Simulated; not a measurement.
# C2H2FSi radical: a spread of methods and bases, part 2 of 2

Gaussian basis; the settings change from run to run. The steps go on from the part before.

## (7) PBE-QIDH/pcseg-2

Options: high accuracy.

The input, in.yaml:

```yaml
crystal:
  periodic: [false, false, false]
  atoms:
    - {symbol: C, position_ang: [0.789909, -2.057938, 1.137137]}
    - {symbol: C, position_ang: [0.399181, -1.059003, 0.573016]}
    - {symbol: Si, position_ang: [-0.140216, 0.471794, -0.252890]}
    - {symbol: F, position_ang: [-1.487197, 0.179826, -1.051609]}
    - {symbol: H, position_ang: [0.894624, 0.895893, -1.218088]}
    - {symbol: H, position_ang: [-0.414302, 1.505426, 0.766334]}
basis:
  gaussian: {orbitals: pcseg-2}
magnetization: {spin_polarized: true, initial_magnetization: 1}
hamiltonian: {xc: {name: PBE-QIDH}}
accuracy: high
output: {forces: true}
```

Started as:

```sh
$ dft run in.yaml --threads 2 --pin off --events-out ev --progress --plain --max-ram 22528MiB --backend cpu
```

Log:

```text
Functional definition: PBE-QIDH
  name "PBE-QIDH"
  cite "Brémond, Sancho-García, Pérez-Jiménez & Adamo, J. Chem. Phys. 141, 031101 (2014) doi:10.1063/1.4890314"
  cite "Perdew, Burke & Ernzerhof, Phys. Rev. Lett. 77, 3865 (1996) doi:10.1103/PhysRevLett.77.3865"
  parameter a = 3^(-1/3)
  parameter c = 1/3
  exchange = (1 - a)*pbe_x + a*exact_x
  correlation = (1 - c)*pbe_c + c*(mp2_os + mp2_ss)
2616 factors; integrals over basis functions are off by at most 7.6e-9 eV
mean field evaluation 1: about -12678.1635 eV, gradient 2.6e1 eV
mean field evaluation 2: about -12678.3051 eV, gradient 2.7e1 eV
mean field evaluation 4: about -12681.4808 eV, gradient 4.1e0 eV
mean field evaluation 8: about -12681.6766 eV, gradient 1.1e0 eV
mean field evaluation 16: about -12681.7591 eV, gradient 1.4e-2 eV
mean field evaluation 32: about -12681.7591 eV, gradient 2.7e-5 eV
mean field -12681.75910090 eV, -466.0460509529 hartree, gradient 8.6e-8 eV, S^2 0.894285; 0 other end points of the search recorded, 0 dependent functions left out
8 core orbitals not correlated: weight in the atoms' cores, before any rotation towards them, 1.000 or more for the frozen orbitals, at most 0.000 for the correlated occupied ones
reference -12681.75910208 eV, -466.0460509964 hartree; 11, 10 occupied and 133, 134 virtual orbitals, 2616 factors
second order -18.65981699 eV of doubles, -0.00000000 eV of singles
the calculation of the forces begins
Total energy: -12687.97904108 eV, -466.2746295386 hartree
Atom 0 at     0.789909    -2.057938     1.137137 Å, force    -0.293723     0.742023    -0.421152 eV/Å
Atom 1 at     0.399181    -1.059003     0.573016 Å, force     0.270577    -0.694381     0.391192 eV/Å
Atom 2 at    -0.140216     0.471794    -0.252890 Å, force    -0.205404     0.097737    -0.165444 eV/Å
Atom 3 at    -1.487197     0.179826    -1.051609 Å, force     0.340079     0.064835     0.204256 eV/Å
Atom 4 at     0.894624     0.895893    -1.218088 Å, force    -0.153580    -0.059615     0.143684 eV/Å
Atom 5 at    -0.414302     1.505426     0.766334 Å, force     0.042050    -0.150598    -0.152536 eV/Å
Dipole moment:     0.222304     0.109036     0.113108 e Å
```

Wall time 37 s (2 threads of AMD EPYC 7R13, shared host); peak memory 1.1 GiB.

Largest force 0.902 eV/Å, dipole 1.31 D, ⟨S²⟩ 0.894. The spin excess of 0.14 shows a contaminated determinant.

## (8) wPBEh/def2-SVPD

This run has density fitting with cc-pVTZ-jkfit, relativity set to none, the search for lower states set to off.

Edit in.yaml of step 7 so:

```diff
@@ -10,6 +10,6 @@
 basis:
-  gaussian: {orbitals: pcseg-2}
+  gaussian: {orbitals: def2-SVPD, fitting: {mean_field: cc-pVTZ-jkfit}}
 magnetization: {spin_polarized: true, initial_magnetization: 1}
-hamiltonian: {xc: {name: PBE-QIDH}}
-accuracy: high
+hamiltonian: {xc: {name: wPBEh}, pseudopotentials: {relativity: none}}
+scf: {lower_state_search: off}
 output: {forces: true}
```

The command is unchanged.

Log:

```text
Functional definition: wPBEh
  name "wPBEh"
  cite "Heyd, Scuseria & Ernzerhof, J. Chem. Phys. 118, 8207 (2003) doi:10.1063/1.1564060"
  cite "Krukau, Vydrov, Izmaylov & Scuseria, J. Chem. Phys. 125, 224106 (2006) doi:10.1063/1.2404663"
  cite "Heyd & Scuseria, J. Chem. Phys. 120, 7274 (2004) doi:10.1063/1.1668634"
  cite "Ernzerhof & Perdew, J. Chem. Phys. 109, 3313 (1998) doi:10.1063/1.476928"
  cite "Perdew, Burke & Ernzerhof, Phys. Rev. Lett. 77, 3865 (1996) doi:10.1103/PhysRevLett.77.3865"
  parent pbe
  parameter a = 0.25
  parameter omega = 0.11/bohr
  exchange = wpbe_x - a*pbe_x_sr(omega) + a*exact_x_sr(omega)
  correlation = pbe_c
these checks for a lower state are left out or cut short: stability, starts, cluster_reference, orbital_swaps, neighbouring_geometries, increment
418 factors; integrals over basis functions are off by at most 2.2e-1 eV
418 factors; integrals over basis functions are off by at most 2.1e-7 eV
mean field evaluation 1: about -12679.4235 eV, gradient 3.2e1 eV
mean field evaluation 2: about -12673.7866 eV, gradient 4.8e1 eV
mean field evaluation 4: about -12683.7321 eV, gradient 3.7e0 eV
mean field evaluation 8: about -12683.8040 eV, gradient 1.9e-1 eV
mean field evaluation 16: about -12683.8060 eV, gradient 9.0e-5 eV
mean field -12683.80595506 eV, -466.1212714558 hartree, gradient 5.5e-6 eV, S^2 0.790720; 0 other end points of the search recorded, 0 dependent functions left out
the calculation of the forces begins
reference -12683.80600159 eV, -466.1212731659 hartree; 19, 18 occupied and 84, 85 virtual orbitals, 418 factors
Total energy: -12683.80600159 eV, -466.1212731659 hartree
Atom 0 at     0.789909    -2.057938     1.137137 Å, force     0.336008    -0.859694     0.485509 eV/Å
Atom 1 at     0.399181    -1.059003     0.573016 Å, force    -0.272362     0.654706    -0.380631 eV/Å
Atom 2 at    -0.140216     0.471794    -0.252890 Å, force     1.135156     0.315236     0.651886 eV/Å
Atom 3 at    -1.487197     0.179826    -1.051609 Å, force    -1.233439    -0.255173    -0.735253 eV/Å
Atom 4 at     0.894624     0.895893    -1.218088 Å, force     0.078107     0.044100    -0.103097 eV/Å
Atom 5 at    -0.414302     1.505426     0.766334 Å, force    -0.043469     0.100825     0.081585 eV/Å
Dipole moment:     0.220542     0.106079     0.112866 e Å
Checks for a lower state left out: stability, starts, cluster_reference, orbital_swaps, neighbouring_geometries, increment
```

Run time: 1.7 s. Hardware: 2 threads of AMD EPYC 7R13, shared host.

Largest force 1.458 eV/Å, dipole 1.29 D, ⟨S²⟩ 0.791.

## (9) wB97X/pcseg-2

This run has atoms shaken by 0.08 Å.

The input, in.yaml:

```yaml
crystal:
  periodic: [false, false, false]
  atoms:
    - {symbol: C, position_ang: [0.872021, -2.203840, 1.227303]}
    - {symbol: C, position_ang: [0.337974, -0.983218, 0.484677]}
    - {symbol: Si, position_ang: [-0.218074, 0.473207, -0.336189]}
    - {symbol: F, position_ang: [-1.491214, 0.083687, -0.970429]}
    - {symbol: H, position_ang: [0.875149, 0.778237, -1.082242]}
    - {symbol: H, position_ang: [-0.297464, 1.530822, 0.722592]}
basis:
  gaussian: {orbitals: pcseg-2}
magnetization: {spin_polarized: true, initial_magnetization: 1}
hamiltonian: {xc: {name: wB97X}}
```

The command is unchanged.

Log:

```text
Functional definition: wB97X
  name "wB97X"
  cite "Chai & Head-Gordon, J. Chem. Phys. 128, 084106 (2008) doi:10.1063/1.2834918"
  cite "Becke, J. Chem. Phys. 107, 8554 (1997) doi:10.1063/1.475007"
  parameter omega = 0.3/bohr
  parameter cx = 0.157706
  parameter cx1 = 0.726479
  parameter cx2 = 1.04760
  parameter cx3 = -5.70635
  parameter cx4 = 13.2794
  parameter css1 = -4.33879
  parameter css2 = 18.2308
  parameter css3 = -31.7430
  parameter css4 = 17.2901
  parameter cos1 = 2.37031
  parameter cos2 = -11.3995
  parameter cos3 = 6.58405
  parameter cos4 = -3.78132
  # The coefficients of nought are those of the uniform gas.
  exchange = spin_sum(e_x_unif_sr(omega)*poly(b97_u_x, 1 - cx, cx1, cx2, cx3, cx4)) + cx*exact_x_sr(omega)
      + exact_x_lr(omega)
  correlation = spin_sum(e_c_pw_same_spin*poly(b97_u_same, 1, css1, css2, css3, css4))
      + integral(e_c_pw_opposite_spin*poly(b97_u_opposite, 1, cos1, cos2, cos3, cos4))
837 factors; their error is unknown
192 factors; integrals over basis functions are off by at most 1.3e-5 eV
mean field evaluation 1: about -12693.4906 eV, gradient 2.6e1 eV
mean field evaluation 2: about -12693.6310 eV, gradient 2.8e1 eV
mean field evaluation 4: about -12696.1648 eV, gradient 2.3e0 eV
mean field evaluation 8: about -12696.2064 eV, gradient 1.1e-1 eV
mean field evaluation 16: about -12696.2077 eV, gradient 2.2e-2 eV
mean field evaluation 32: about -12696.1011 eV, gradient 3.1e0 eV
mean field -12696.20835557 eV, -466.5770512680 hartree, gradient 5.4e-6 eV, S^2 0.754786; 6 other end points of the search recorded, 0 dependent functions left out
reference -12696.20832120 eV, -466.5770500049 hartree; 19, 18 occupied and 133, 134 virtual orbitals, 837 factors
Total energy: -12696.20832120 eV, -466.5770500049 hartree
```

It took 23 s on 2 threads of AMD EPYC 7R13, shared host; peak memory 0.63 GiB.

⟨S²⟩ 0.755.

## (10) r2SCAN50/aug-pcseg-2

This run has charge +1, multiplicity 1.

The input, in.yaml:

```yaml
crystal:
  periodic: [false, false, false]
  atoms:
    - {symbol: C, position_ang: [0.789909, -2.057938, 1.137137]}
    - {symbol: C, position_ang: [0.399181, -1.059003, 0.573016]}
    - {symbol: Si, position_ang: [-0.140216, 0.471794, -0.252890]}
    - {symbol: F, position_ang: [-1.487197, 0.179826, -1.051609]}
    - {symbol: H, position_ang: [0.894624, 0.895893, -1.218088]}
    - {symbol: H, position_ang: [-0.414302, 1.505426, 0.766334]}
basis:
  gaussian: {orbitals: aug-pcseg-2}
total_charge: 1
hamiltonian: {xc: {name: r2SCAN50}}
output: {forces: true}
```

The command is unchanged.

Log:

```text
Functional definition: r2SCAN50
  name "r2SCAN50"
  cite "Bursch, Neugebauer, Ehlert & Grimme, J. Chem. Phys. 156, 134105 (2022) doi:10.1063/5.0086040"
  cite "Furness, Kaplan, Ning, Perdew & Sun, J. Phys. Chem. Lett. 11, 8208 (2020) doi:10.1021/acs.jpclett.0c02405"
  cite "Furness, Kaplan, Ning, Perdew & Sun, J. Phys. Chem. Lett. 11, 9248 (2020) doi:10.1021/acs.jpclett.0c03077"
  parent r2scan
  parameter a = 0.5
  parameter k0 = 0.174
  parameter k1 = 0.065
  parameter a1 = 4.9479
  exchange = (1 - a)*r2scan_x(k0 = k0, k1 = k1, a1 = a1) + a*exact_x
  correlation = r2scan_c
1182 factors; their error is unknown
mean field evaluation 1: about -12669.4110 eV, gradient 7.7e1 eV
mean field evaluation 2: about -12587.6502 eV, gradient 1.8e2 eV
mean field evaluation 4: about -12680.5030 eV, gradient 1.1e1 eV
mean field evaluation 8: about -12680.9179 eV, gradient 5.5e-1 eV
mean field evaluation 16: about -12681.3641 eV, gradient 3.1e-1 eV
mean field evaluation 32: about -12681.7624 eV, gradient 1.7e0 eV
mean field -12681.90506873 eV, -466.0514151720 hartree, gradient 2.7e-5 eV, S^2 0.000000; 4 other end points of the search recorded, 0 dependent functions left out
the calculation of the forces begins
reference -12681.90507951 eV, -466.0514155679 hartree; 18, 18 occupied and 216, 216 virtual orbitals, 1182 factors
Total energy: -12681.90507951 eV, -466.0514155679 hartree
Atom 0 at     0.789909    -2.057938     1.137137 Å, force     3.105525    -7.102664     3.398137 eV/Å
Atom 1 at     0.399181    -1.059003     0.573016 Å, force    -3.242446     7.153855    -2.565880 eV/Å
Atom 2 at    -0.140216     0.471794    -0.252890 Å, force    -1.921363     0.085663    -2.804112 eV/Å
Atom 3 at    -1.487197     0.179826    -1.051609 Å, force     1.572223     0.170451     1.104716 eV/Å
Atom 4 at     0.894624     0.895893    -1.218088 Å, force     0.286353    -0.099952     0.198057 eV/Å
Atom 5 at    -0.414302     1.505426     0.766334 Å, force     0.199708    -0.207354     0.669083 eV/Å
Dipole moment:     0.542707     0.052340     0.617512 e Å
```

Run time: 29 s. Hardware: 2 threads of AMD EPYC 7R13, shared host; peak memory 0.86 GiB.

Largest force 8.464 eV/Å.

## (11) All runs side by side

| level | charge | multiplicity | geometry | functions | energy (eV) | time |
| --- | --- | --- | --- | --- | --- | --- |
| r2SCAN/STO-3G | 0 | 2 | relaxed | 26 | -12537.243 | 0.8 s |
| SPW92/def2-SVP | 0 | 2 | relaxed | 70 | -12622.157 | 1.5 s |
| PBE-QIDH/x2c-TZVPPall | 0 | 2 | relaxed | 163 | -12707.894 | 3.9 s |
| SVWN5/6-31G* | 0 | 2 | relaxed, point charge | 68 | -12628.356 | 0.96 s |
| BLYP/def2-TZVPD | 0 | 2 | relaxed | 175 | -12699.354 | 7.5 s |
| PBE-QIDH/pcseg-2 | 0 | 2 | relaxed | 152 | -12687.979 | 37 s |
| wPBEh/def2-SVPD | 0 | 2 | relaxed | 103 | -12683.806 | 1.7 s |
| wB97X/pcseg-2 | 0 | 2 | shaken | 152 | -12696.208 | 23 s |
| r2SCAN50/aug-pcseg-2 | 1 | 1 | relaxed | 234 | -12681.905 | 29 s |

## (12) Summary of results

What follows sums up all 2 parts.

| quantity | value |
| --- | --- |
| runs | 9 |
| quickest | r2SCAN/STO-3G, 0.8 s |
| slowest | PBE-QIDH/pcseg-2, 37 s |
| spread of total energies, same state and geometry | 170.7 eV |
| dipole, same state and geometry | 1.10 to 1.31 D |

What this shows: PBE-QIDH/pcseg-2 took 46 times as long as r2SCAN/STO-3G. The jobs differ in tasks and options as well as level. Total energies at one charge and spin differ by 171 eV between levels, so only differences within one level mean anything. Some of these runs are scalar-relativistic and others not, which shifts the totals of all-electron atoms past neon by eV; core potentials, where a basis has them, take the core out of the total altogether. At the PBE0-D4/def2-TZVP geometry and in the same state, runs without warnings or point charges leave forces up to 1.96 eV/Å (SPW92/def2-SVP). At that geometry and state the dipole changes by 19 % between the lowest and highest value.
